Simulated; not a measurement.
# ZnO: symmetry broken, then relaxed, part 2 of 2

Aim: for ZnO, break the symmetry and see whether a relaxation comes back.

DFT PBE, scalar-relativistic, plane waves, PAW.

### Step 5. Relaxing from there

File input.yaml:

```yaml
crystal:
  lattice:
    - [3.2794753228, 0.0, 0.0]
    - [-1.6397376614, 2.8401089406, 0.0]
    - [0.0, 0.0, 5.293130462]
  atoms:
    - { symbol: Zn, position: [0.2998979433, 0.6424132044, -0.0088934092] }
    - { symbol: Zn, position: [0.7669728367, 0.4060937202, 0.5326909792] }
    - { symbol: O, position: [0.2998979433, 0.6424132044, 0.370201215] }
    - { symbol: O, position: [0.6332312767, 0.309079871, 0.870201215] }
basis:
  ecutwfc: 420
kpoints:
  mp_grid: { grid: [12, 12, 6] }
hamiltonian:
  xc: pbe
scf:
  occupations: { method: gaussian, width: 0.05 }
output:
  forces: true
  stress: true
  eigenvalues: true
relax:
  adjacent_minimum: "off"
  f_tol: 0.01
  max_steps: 80
  cell: { stress_tol: 0.1 }
```

Run with:

```
dft run input.yaml --threads 1 --pin off --max-ram 2560MiB --backend cpu --events-out ev --progress --plain --runs-dir out
```

The program printed:

```text
Warning: RAYON_NUM_THREADS=1 ignored (pool sized by the plan → 1); use --threads N
Engine: dft, aarch64-unknown-linux-gnu
Pseudopotentials: kind: paw
Pseudopotential: Zn, paw, valence charge 12, recommended cutoff 420 eV (normal), Zn.paw
Pseudopotential: O, paw, valence charge 6, recommended cutoff 420 eV (normal), O.paw
Functional definition: PBE
  parameter kappa = 0.804
  parameter beta = 0.06672455060314922
  exchange = pbe_x(kappa = kappa, mu = beta*pi^2/3)
  correlation = pbe_c(beta = beta)
Crystal: 4 atoms, lattice volume = 49.301 Å³
Basis set: ecut = 420 eV, 989 PW (Γ), exchange–correlation on 48×48×72 points (8 copies of the dense FFT grid, shifted against one another)
Bands: 22, of which v1, the nominal top of the filled ones, is band 18 counted from 1 (17 counted from 0)
Symmetry: 1 space group operations
Space group: P1 (ITA 1), of the structure as read, at distance tolerance 3.7e-5 Å
k-points: 436 of 864 (time reversal used)
Non-local potential: Zn, projectors of the file, l = 0: 2, l = 1: 2, l = 2: 3, l = 3: 1
Non-local potential: O, projectors of the file, l = 0: 2, l = 1: 2, l = 2: 1
PAW form: soft (Blöchl's): semilocal exchange-correlation on the pseudo side does not see the compensation charge
PAW one-centre angular grid: Zn, 590 points (default); XC on 64 Gauss nodes
PAW one-centre angular grid: O, 110 points (default); XC on 64 Gauss nodes
Initial density: superposition of atomic densities (neutral atoms: chi_scale 0, normalization atom), corrected by the library's trained network
Initial wavefunctions: pseudopotential atomic-orbital guess
Functional: x = pbe(κ = 0.804, μ = 0.2195149727645171), c = pbe(β = 0.06672455060314922)
SCF iter   1: F=—  HF=-7773.009709 eV  |F-HF|=—  |Δ(HF+E_count)|=         —  Δρ=1.76e-3  dr2=6.51e-4  ethr=1.77e-3  ⟨swp⟩=6.0  Hψ=42119  notcnv=0
preconditioner: auto → Resta (q_TF=auto, 2.589 Å⁻¹)  ε∞=7.5  [insulator: Δε(μ)=0.763 eV  Ē_g=12.465 eV  σ=0.050 eV  W_gap=1.00  n_scr=22 (ndim 8)  ℏωp=31.7 eV  f_vac=0.036  D(μ)=0.00/eV (n_scr^D=0)  ε∞_Penn≈7.5]
SCF iter   2: F=—  HF=-7773.011405 eV  |F-HF|=—  |Δ(HF+E_count)|=   1.70e-3  Δρ=8.82e-4  dr2=1.47e-4  ethr=1.81e-6  ⟨swp⟩=2.4  Hψ=21326  notcnv=0
SCF iter   3: F=—  HF=-7773.011533 eV  |F-HF|=—  |Δ(HF+E_count)|=   1.28e-4  Δρ=3.81e-4  dr2=3.92e-5  ethr=4.07e-7  ⟨swp⟩=2.0  Hψ=17079  notcnv=0
SCF iter   4: F=—  HF=-7773.011448 eV  |F-HF|=—  |Δ(HF+E_count)|=   8.48e-5  Δρ=9.60e-5  dr2=4.53e-6  ethr=1.09e-7  ⟨swp⟩=2.0  Hψ=16304  notcnv=0
SCF iter   5: F=—  HF=-7773.011450 eV  |F-HF|=—  |Δ(HF+E_count)|=   2.10e-6  Δρ=6.29e-5  dr2=1.73e-6  ethr=1.26e-8  ⟨swp⟩=2.0  Hψ=16950  notcnv=0
SCF iter   6: F=—  HF=-7773.011450 eV  |F-HF|=—  |Δ(HF+E_count)|=   2.22e-7  Δρ=2.35e-5  dr2=2.60e-7  ethr=4.79e-9  ⟨swp⟩=2.0  Hψ=16512  notcnv=0
SCF iter   7: F=-7773.011450 eV  HF=-7773.011450 eV  |F-HF|=5.46e-10  |Δ(HF+E_count)|=   1.16e-7  Δρ=7.60e-6  dr2=2.86e-8  ethr=2.78e-10  ⟨swp⟩=5.2  Hψ=42212  notcnv=0
SCF 1 converged in 7 iterations: F = -7773.011450 eV  dr2 = 2.86e-8
relax step   1: F+E_penalty+E_count = -7773.01145012 eV  Δ(F+E_penalty+E_count) = +0.000e0 eV  max|allowed force component| = 2.595e0 eV/Å  Δτ_max = 0.0000 Å  P = +6.568 GPa  Ω = 49.301 Å³  (7 SCF iters, dr2 threshold 1.00e-7 eV, accepted)
Crystal: 4 atoms, lattice volume = 49.203 Å³
Basis set: ecut = 420 eV, 979 PW (Γ), exchange–correlation on 48×48×72 points (8 copies of the dense FFT grid, shifted against one another)
Initial density: handed on by an earlier stage of this run
Initial wavefunctions: those handed on with the density
iter 1 solved again at ethr=1.11e-4 eV; its pass at ethr=3.10e-3 eV (dr2=3.99e-2 eV) is discarded
SCF iter   1: F=—  HF=-7773.322221 eV  |F-HF|=—  |Δ(HF+E_count)|=         —  Δρ=1.22e-2  dr2=3.99e-2  ethr=1.11e-4  ⟨swp⟩=1.3  Hψ=55996  notcnv=0
preconditioner: auto → Resta (q_TF=auto, 2.590 Å⁻¹)  ε∞=7.5  [insulator: Δε(μ)=0.755 eV  Ē_g=12.492 eV  σ=0.050 eV  W_gap=1.00  n_scr=22 (ndim 8)  ℏωp=31.8 eV  f_vac=0.032  D(μ)=0.00/eV (n_scr^D=0)  ε∞_Penn≈7.5]
SCF iter   2: F=—  HF=-7773.309497 eV  |F-HF|=—  |Δ(HF+E_count)|=   1.27e-2  Δρ=5.50e-3  dr2=8.11e-3  ethr=1.11e-4  ⟨swp⟩=2.5  Hψ=17252  notcnv=0
SCF iter   3: F=—  HF=-7773.306852 eV  |F-HF|=—  |Δ(HF+E_count)|=   2.65e-3  Δρ=2.35e-3  dr2=2.20e-3  ethr=2.25e-5  ⟨swp⟩=2.0  Hψ=18314  notcnv=0
SCF iter   4: F=—  HF=-7773.306251 eV  |F-HF|=—  |Δ(HF+E_count)|=   6.00e-4  Δρ=5.63e-4  dr2=3.44e-4  ethr=6.12e-6  ⟨swp⟩=2.0  Hψ=16547  notcnv=0
SCF iter   5: F=—  HF=-7773.306277 eV  |F-HF|=—  |Δ(HF+E_count)|=   2.53e-5  Δρ=4.93e-4  dr2=1.30e-4  ethr=9.56e-7  ⟨swp⟩=2.0  Hψ=16763  notcnv=0
SCF iter   6: F=—  HF=-7773.306236 eV  |F-HF|=—  |Δ(HF+E_count)|=   4.05e-5  Δρ=1.29e-4  dr2=2.04e-5  ethr=3.60e-7  ⟨swp⟩=2.0  Hψ=17075  notcnv=0
SCF iter   7: F=—  HF=-7773.306238 eV  |F-HF|=—  |Δ(HF+E_count)|=   2.23e-6  Δρ=1.38e-4  dr2=6.65e-6  ethr=5.67e-8  ⟨swp⟩=2.0  Hψ=16506  notcnv=0
SCF iter   8: F=-7773.306237 eV  HF=-7773.306237 eV  |F-HF|=4.64e-8  |Δ(HF+E_count)|=   1.44e-6  Δρ=2.83e-5  dr2=3.21e-7  ethr=1.11e-9  ⟨swp⟩=3.3  Hψ=44951  notcnv=0
SCF 2 converged in 8 iterations: F = -7773.306237 eV  dr2 = 3.21e-7
relax step   2: F+E_penalty+E_count = -7773.30623694 eV  Δ(F+E_penalty+E_count) = -2.948e-1 eV  max|allowed force component| = 1.857e0 eV/Å  Δτ_max = 0.0660 Å  P = +3.648 GPa  Ω = 49.203 Å³  energy of the carried Pulay correction = +3.929e-4 eV  (8 SCF iters, dr2 threshold 4.00e-7 eV, accepted)
Crystal: 4 atoms, lattice volume = 48.805 Å³
Basis set: ecut = 420 eV, 969 PW (Γ), exchange–correlation on 48×48×72 points (8 copies of the dense FFT grid, shifted against one another)
iter 1 solved again at ethr=6.03e-4 eV; its pass at ethr=3.10e-3 eV (dr2=2.17e-1 eV) is discarded
SCF iter   1: F=—  HF=-7773.741810 eV  |F-HF|=—  |Δ(HF+E_count)|=         —  Δρ=3.06e-2  dr2=2.18e-1  ethr=6.03e-4  ⟨swp⟩=1.0  Hψ=55248  notcnv=0
preconditioner: auto → Resta (q_TF=auto, 2.593 Å⁻¹)  ε∞=7.4  [insulator: Δε(μ)=0.801 eV  Ē_g=12.645 eV  σ=0.050 eV  W_gap=1.00  n_scr=22 (ndim 8)  ℏωp=31.9 eV  f_vac=0.037  D(μ)=0.00/eV (n_scr^D=0)  ε∞_Penn≈7.4]
SCF iter   2: F=—  HF=-7773.665369 eV  |F-HF|=—  |Δ(HF+E_count)|=   7.64e-2  Δρ=1.34e-2  dr2=4.19e-2  ethr=6.03e-4  ⟨swp⟩=2.1  Hψ=16630  notcnv=0
SCF iter   3: F=—  HF=-7773.650545 eV  |F-HF|=—  |Δ(HF+E_count)|=   1.48e-2  Δρ=5.54e-3  dr2=9.19e-3  ethr=1.16e-4  ⟨swp⟩=2.0  Hψ=20636  notcnv=0
SCF iter   4: F=—  HF=-7773.647353 eV  |F-HF|=—  |Δ(HF+E_count)|=   3.19e-3  Δρ=1.14e-3  dr2=6.60e-4  ethr=2.55e-5  ⟨swp⟩=2.0  Hψ=19325  notcnv=0
SCF iter   5: F=—  HF=-7773.647818 eV  |F-HF|=—  |Δ(HF+E_count)|=   4.65e-4  Δρ=7.09e-4  dr2=2.15e-4  ethr=1.83e-6  ⟨swp⟩=2.0  Hψ=16656  notcnv=0
SCF iter   6: F=—  HF=-7773.647820 eV  |F-HF|=—  |Δ(HF+E_count)|=   1.48e-6  Δρ=2.15e-4  dr2=5.14e-5  ethr=5.97e-7  ⟨swp⟩=2.0  Hψ=16986  notcnv=0
SCF iter   7: F=—  HF=-7773.647820 eV  |F-HF|=—  |Δ(HF+E_count)|=   6.16e-7  Δρ=1.37e-4  dr2=1.04e-5  ethr=1.43e-7  ⟨swp⟩=2.9  Hψ=16523  notcnv=0
SCF iter   8: F=—  HF=-7773.647820 eV  |F-HF|=—  |Δ(HF+E_count)|=   3.02e-7  Δρ=6.92e-5  dr2=2.67e-6  ethr=2.88e-8  ⟨swp⟩=2.0  Hψ=17421  notcnv=0
SCF iter   9: F=-7773.647820 eV  HF=-7773.647820 eV  |F-HF|=3.05e-8  |Δ(HF+E_count)|=   3.15e-7  Δρ=1.19e-5  dr2=1.03e-7  ethr=1.11e-9  ⟨swp⟩=3.0  Hψ=42258  notcnv=0
SCF 3 converged in 9 iterations: F = -7773.647820 eV  dr2 = 1.03e-7
relax step   3: F+E_penalty+E_count = -7773.64781976 eV  Δ(F+E_penalty+E_count) = -3.416e-1 eV  max|allowed force component| = 6.741e-1 eV/Å  Δτ_max = 0.2000 Å  P = +1.719 GPa  Ω = 48.805 Å³  energy of the carried Pulay correction = +2.002e-3 eV  (9 SCF iters, dr2 threshold 4.00e-7 eV, accepted)
iter 1 solved again at ethr=1.02e-4 eV; its pass at ethr=3.10e-3 eV (dr2=3.67e-2 eV) is discarded
SCF iter   1: F=—  HF=-7773.710697 eV  |F-HF|=—  |Δ(HF+E_count)|=         —  Δρ=1.31e-2  dr2=3.70e-2  ethr=1.02e-4  ⟨swp⟩=1.0  Hψ=50391  notcnv=0
preconditioner: auto → Resta (q_TF=auto, 2.590 Å⁻¹)  ε∞=7.5  [insulator: Δε(μ)=0.746 eV  Ē_g=12.485 eV  σ=0.050 eV  W_gap=1.00  n_scr=22 (ndim 8)  ℏωp=31.8 eV  f_vac=0.043  D(μ)=0.00/eV (n_scr^D=0)  ε∞_Penn≈7.5]
SCF iter   2: F=—  HF=-7773.696278 eV  |F-HF|=—  |Δ(HF+E_count)|=   1.44e-2  Δρ=6.17e-3  dr2=8.35e-3  ethr=1.02e-4  ⟨swp⟩=2.8  Hψ=17414  notcnv=0
SCF iter   3: F=—  HF=-7773.693318 eV  |F-HF|=—  |Δ(HF+E_count)|=   2.96e-3  Δρ=1.26e-3  dr2=5.13e-4  ethr=2.32e-5  ⟨swp⟩=2.0  Hψ=18293  notcnv=0
SCF iter   4: F=—  HF=-7773.693184 eV  |F-HF|=—  |Δ(HF+E_count)|=   1.34e-4  Δρ=4.18e-4  dr2=7.43e-5  ethr=1.42e-6  ⟨swp⟩=2.0  Hψ=16571  notcnv=0
SCF iter   5: F=—  HF=-7773.693264 eV  |F-HF|=—  |Δ(HF+E_count)|=   8.03e-5  Δρ=2.21e-4  dr2=2.14e-5  ethr=2.07e-7  ⟨swp⟩=2.0  Hψ=16568  notcnv=0
SCF iter   6: F=—  HF=-7773.693263 eV  |F-HF|=—  |Δ(HF+E_count)|=   1.01e-6  Δρ=6.35e-5  dr2=4.45e-6  ethr=5.95e-8  ⟨swp⟩=2.1  Hψ=16557  notcnv=0
SCF iter   7: F=—  HF=-7773.693264 eV  |F-HF|=—  |Δ(HF+E_count)|=   2.90e-7  Δρ=2.93e-5  dr2=5.51e-7  ethr=1.24e-8  ⟨swp⟩=2.8  Hψ=17520  notcnv=0
SCF iter   8: F=-7773.693263 eV  HF=-7773.693264 eV  |F-HF|=2.70e-7  |Δ(HF+E_count)|=   7.27e-8  Δρ=2.57e-5  dr2=3.17e-7  ethr=1.11e-9  ⟨swp⟩=5.1  Hψ=42689  notcnv=0
SCF 4 converged in 8 iterations: F = -7773.693263 eV  dr2 = 3.17e-7
relax step   4: F+E_penalty+E_count = -7773.69326336 eV  Δ(F+E_penalty+E_count) = -4.544e-2 eV  max|allowed force component| = 7.574e-3 eV/Å  Δτ_max = 0.0830 Å  P = +0.218 GPa  Ω = 49.203 Å³  energy of the carried Pulay correction = +3.919e-4 eV  (8 SCF iters, dr2 threshold 4.00e-7 eV, accepted)
Crystal: 4 atoms, lattice volume = 49.282 Å³
iter 1 solved again at ethr=4.10e-7 eV; its pass at ethr=3.10e-3 eV (dr2=1.47e-4 eV) is discarded
SCF iter   1: F=—  HF=-7773.693230 eV  |F-HF|=—  |Δ(HF+E_count)|=         —  Δρ=8.42e-4  dr2=1.46e-4  ethr=4.10e-7  ⟨swp⟩=2.0  Hψ=48903  notcnv=0
preconditioner: auto → Resta (q_TF=auto, 2.589 Å⁻¹)  ε∞=7.5  [insulator: Δε(μ)=0.743 eV  Ē_g=12.458 eV  σ=0.050 eV  W_gap=1.00  n_scr=22 (ndim 8)  ℏωp=31.7 eV  f_vac=0.043  D(μ)=0.00/eV (n_scr^D=0)  ε∞_Penn≈7.5]
SCF iter   2: F=—  HF=-7773.693216 eV  |F-HF|=—  |Δ(HF+E_count)|=   1.38e-5  Δρ=4.16e-4  dr2=3.54e-5  ethr=4.06e-7  ⟨swp⟩=2.0  Hψ=16489  notcnv=0
SCF iter   3: F=—  HF=-7773.693206 eV  |F-HF|=—  |Δ(HF+E_count)|=   1.02e-5  Δρ=8.22e-5  dr2=2.55e-6  ethr=9.82e-8  ⟨swp⟩=2.0  Hψ=15551  notcnv=0
SCF iter   4: F=—  HF=-7773.693206 eV  |F-HF|=—  |Δ(HF+E_count)|=   3.18e-7  Δρ=3.65e-5  dr2=5.20e-7  ethr=1.11e-9  ⟨swp⟩=6.0  Hψ=48277  notcnv=0
SCF iter   5: F=-7773.693206 eV  HF=-7773.693206 eV  |F-HF|=2.64e-7  |Δ(HF+E_count)|=   3.12e-7  Δρ=2.80e-5  dr2=3.01e-7  ethr=1.11e-9  ⟨swp⟩=5.3  Hψ=43025  notcnv=0
SCF 5 converged in 5 iterations: F = -7773.693206 eV  dr2 = 3.01e-7
relax step   5: F+E_penalty+E_count = -7773.69320582 eV  Δ(F+E_penalty+E_count) = +5.754e-5 eV  max|allowed force component| = 6.707e-4 eV/Å  Δτ_max = 0.0044 Å  P = +0.001 GPa  Ω = 49.282 Å³  energy of the carried Pulay correction = +7.391e-5 eV  (5 SCF iters, dr2 threshold 4.00e-7 eV, accepted)
Initial wavefunctions: pseudopotential atomic-orbital guess (no wavefunctions were taken with the density)
iter 1 solved again at ethr=1.57e-7 eV; its pass at ethr=3.10e-3 eV (dr2=5.66e-5 eV) is discarded
SCF iter   1: F=—  HF=-7773.693114 eV  |F-HF|=—  |Δ(HF+E_count)|=         —  Δρ=2.80e-5  dr2=2.80e-7  ethr=1.57e-7  ⟨swp⟩=3.0  Hψ=68312  notcnv=0
preconditioner: auto → Resta (q_TF=auto, 2.589 Å⁻¹)  ε∞=7.5  [insulator: Δε(μ)=0.744 eV  Ē_g=12.459 eV  σ=0.050 eV  W_gap=1.00  n_scr=22 (ndim 8)  ℏωp=31.7 eV  f_vac=0.042  D(μ)=0.00/eV (n_scr^D=0)  ε∞_Penn≈7.5]
SCF iter   2: F=—  HF=-7773.693149 eV  |F-HF|=—  |Δ(HF+E_count)|=   3.49e-5  Δρ=1.20e-5  dr2=4.99e-8  ethr=7.79e-10  ⟨swp⟩=2.0  Hψ=17446  notcnv=0
SCF iter   3: F=—  HF=-7773.693149 eV  |F-HF|=—  |Δ(HF+E_count)|=   3.61e-9  Δρ=6.57e-6  dr2=2.33e-8  ethr=1.39e-10  ⟨swp⟩=2.0  Hψ=15189  notcnv=0
SCF iter   4: F=—  HF=-7773.693149 eV  |F-HF|=—  |Δ(HF+E_count)|=   1.62e-8  Δρ=3.87e-6  dr2=5.02e-9  ethr=6.48e-11  ⟨swp⟩=2.0  Hψ=15699  notcnv=0
SCF iter   5: F=—  HF=-7773.693149 eV  |F-HF|=—  |Δ(HF+E_count)|=   1.64e-9  Δρ=1.28e-6  dr2=2.93e-10  ethr=1.39e-11  ⟨swp⟩=2.0  Hψ=16590  notcnv=0
SCF iter   6: F=-7773.693149 eV  HF=-7773.693149 eV  |F-HF|=5.37e-11  |Δ(HF+E_count)|=  3.41e-10  Δρ=4.94e-7  dr2=6.47e-11  ethr=1.00e-12  ⟨swp⟩=4.0  Hψ=34708  notcnv=0
SCF 6 converged in 6 iterations: F = -7773.693149 eV  dr2 = 6.47e-11
relax step   6: F+E_penalty+E_count = -7773.69314903 eV  Δ(F+E_penalty+E_count) = +5.679e-5 eV  max|allowed force component| = 6.545e-4 eV/Å  Δτ_max = 0.0000 Å  P = +0.063 GPa  Ω = 49.282 Å³  stress off target by 7.72e-2 GPa  SCF on the basis re-selected at this cell (its energy is not comparable with the rows above)  (6 SCF iters)
basis re-selected at this cell: Δ(F+E_penalty+E_count) = +5.679e-5 eV, ΔP = +0.062 GPa vs the last step (what re-selecting the basis moved, of the pressure what is left beyond the Pulay correction that the steps carried, after the strain that the cell walked since its last selection, with what the two solves' SCF thresholds leave and, on support functions, any second-order correction that the steps lacked; it is no measure of the basis error at this ecutwfc). This SCF's stress stands 7.72e-2 GPa from its target on what of the cell is left free (relax.cell.stress_tol is 1.00e-1 GPa) and its largest allowed force component is 6.55e-4 eV/Å (relax.f_tol is 1.00e-2 eV/Å): within both
SCF converged after 6 iterations
Free energy (F): -7773.693149 eV
Harris-Foulkes:  -7773.693149 eV  (|F-HF|=5.37e-11)
Internal energy: -7773.693149 eV  (E = F + TS)
E sigma→0 (E₀):  -7773.693149 eV
Fermi energy:    7.087853 eV
--- Per-component energies (eV) ---
  E_band       = 51.071479
  E_kinetic    = 610.060548
  E_local      = -4055.403840  (includes V_loc(G=0)·N_el)
  E_nonlocal   = 1335.256669
  E_hartree    = 1665.038806
  E_xc         = -419.309862
  E_vxc        = -288.975266  (∫ρ·V_xc dr)
  E_paw        = -3980.681340  (= ΣΔE_a)
  E_vpaw       = -879.948638  (= ΣTr[D̂ρ^β])
  E_aug_tail   = 0.004159  (compensation charges beyond the density's cutoff)
  E_ewald      = -2928.658289
  E_smearing   = -0.000000  (= −TS)
  E_closure    = -0.000000  (closes the sum)
  Σ components = -7773.693149   (vs F -7773.693149, Δ=0.00e0)
--- Forces (eV/Å), atoms counted from 1 ---
  atom   1  Zn     0.00036135     0.00024071    -0.00009811
  atom   2  Zn    -0.00015625     0.00009241    -0.00003782
  atom   3  O      0.00044890     0.00005178    -0.00001426
  atom   4  O     -0.00065471    -0.00038525     0.00015374
  max |Σ_I F_I| component: 3.55e-6 eV/Å
--- Stress (GPa, compression-positive) ---
        0.065309       0.012838       0.004332
        0.012838       0.055630       0.003065
        0.004332       0.003065       0.067814
  P = ⅓ Tr σ = 0.0629 GPa (0.629 kbar)
--- Band table (eV; the first three rows and the last of 436) ---
  k-point 0: bands = ["-11.0912", "-10.4215", "1.1671", "1.1677", "1.2067", "1.3448", "1.3491", "1.3495", "2.2427", "2.2429", "2.4349", "2.4350", "2.7018", "5.9631", "5.9643", "6.6350", "6.7140", "6.7147", "7.4590", "11.8303", "14.7922", "19.4712"]
  k-point 1: bands = ["-11.0485", "-10.4686", "1.1631", "1.1738", "1.1744", "1.2114", "1.3307", "1.3311", "2.2602", "2.2604", "2.4273", "2.4274", "3.0190", "6.0145", "6.0157", "6.0723", "6.6650", "6.6657", "8.1052", "11.5957", "15.0048", "19.4771"]
  k-point 2: bands = ["-10.9304", "-10.5957", "1.0426", "1.0673", "1.1959", "1.1964", "1.2857", "1.2861", "2.3049", "2.3051", "2.4022", "2.4022", "3.7002", "5.2849", "6.1541", "6.1551", "6.5300", "6.5308", "9.0922", "10.9680", "15.6247", "18.0321"]
  k-point 435: bands = ["-10.3419", "-10.3419", "0.8357", "0.8358", "1.6250", "1.6250", "1.7083", "1.7085", "2.4237", "2.4237", "2.5082", "2.5082", "3.0161", "3.0164", "5.2868", "5.2868", "5.3993", "5.3995", "12.3753", "12.3754", "14.9531", "14.9538"]
--- Relaxed structure (5 steps of the walk, 5 accepted, 1 SCFs on fresh bases) ---
  F+E_penalty+E_count = -7773.69314903 eV   max|allowed force component| = 6.545e-4 eV/Å   (the final SCF, on the basis selected at the relaxed cell)
  cell:  # Å, volume = 49.2822 Å³
    - [3.278850240658303, -0.0004054594490125179, -0.00017401483143448732]
    - [-1.639776258512197, 2.8400359358701492, -5.681926981713532e-6]
    - [-0.00028086297789832535, -0.0001727457620829714, 5.292678957155464]
  atoms:
    - { symbol: Zn, position: [0.3333967025540029, 0.6666924738291664, 0.001508300968406127] }
    - { symbol: Zn, position: [0.6666185666603874, 0.3333112167101225, 0.5015071860170098] }
    - { symbol: O, position: [0.3333358109578746, 0.666665086445863, 0.3805933920131771] }
    - { symbol: O, position: [0.6666489198277352, 0.33333122301484824, 0.8805911210014074] }
```

It took 4.7 min on 1 thread of Arm Neoverse V2, shared host; peak memory 0.72 GiB.

The steps of the relaxation:

| step | energy from step 1 (eV/cell) | largest force component (eV/Å) | pressure (GPa) | volume (Å³) |
| --- | --- | --- | --- | --- |
| 1 | 0.0000 | 2.5953 | 6.57 | 49.30 |
| 2 | -0.2948 | 1.8572 | 3.65 | 49.20 |
| 3 | -0.6364 | 0.6741 | 1.72 | 48.81 |
| 4 | -0.6818 | 0.0076 | 0.22 | 49.20 |
| 5 | -0.6818 | 0.0007 | 0.00 | 49.28 |
| 6 | -0.6817 | 0.0007 | 0.06 | 49.28 |

Step 1 is the start. Step 6 repeats the geometry before it on a plane-wave basis chosen anew for that cell, so its energy need not be comparable with the rows above.

|  | before | after | change |
| --- | --- | --- | --- |
| a (Å) | 3.279 | 3.279 | 0.0 % |
| b (Å) | 3.279 | 3.279 | 0.0 % |
| c (Å) | 5.293 | 5.293 | 0.0 % |
| volume (Å³/atom) | 12.33 | 12.32 | 0.0 % |
| shortest distance (Å) | 1.744 | 1.998 | +14.6 % |
| space group (0.01 Å) | P1 | P6_3mc | changed |

### Step 6. Results

This closing draws on all 2 parts. Changes of volume or cell count from the first structure of part 1.

| quantity | value |
| --- | --- |
| cost of the disturbance | 170.4 meV/atom |
| end of the relaxation, from the reference | -0.0 meV/atom |
| final space group | P6_3mc (tolerance 0.05 Å; reference P6_3mc) |
| volume change | -0.04 % |

**Reading.** It comes back to the reference (within 1.5 meV/atom), so the structure resists this disturbance.
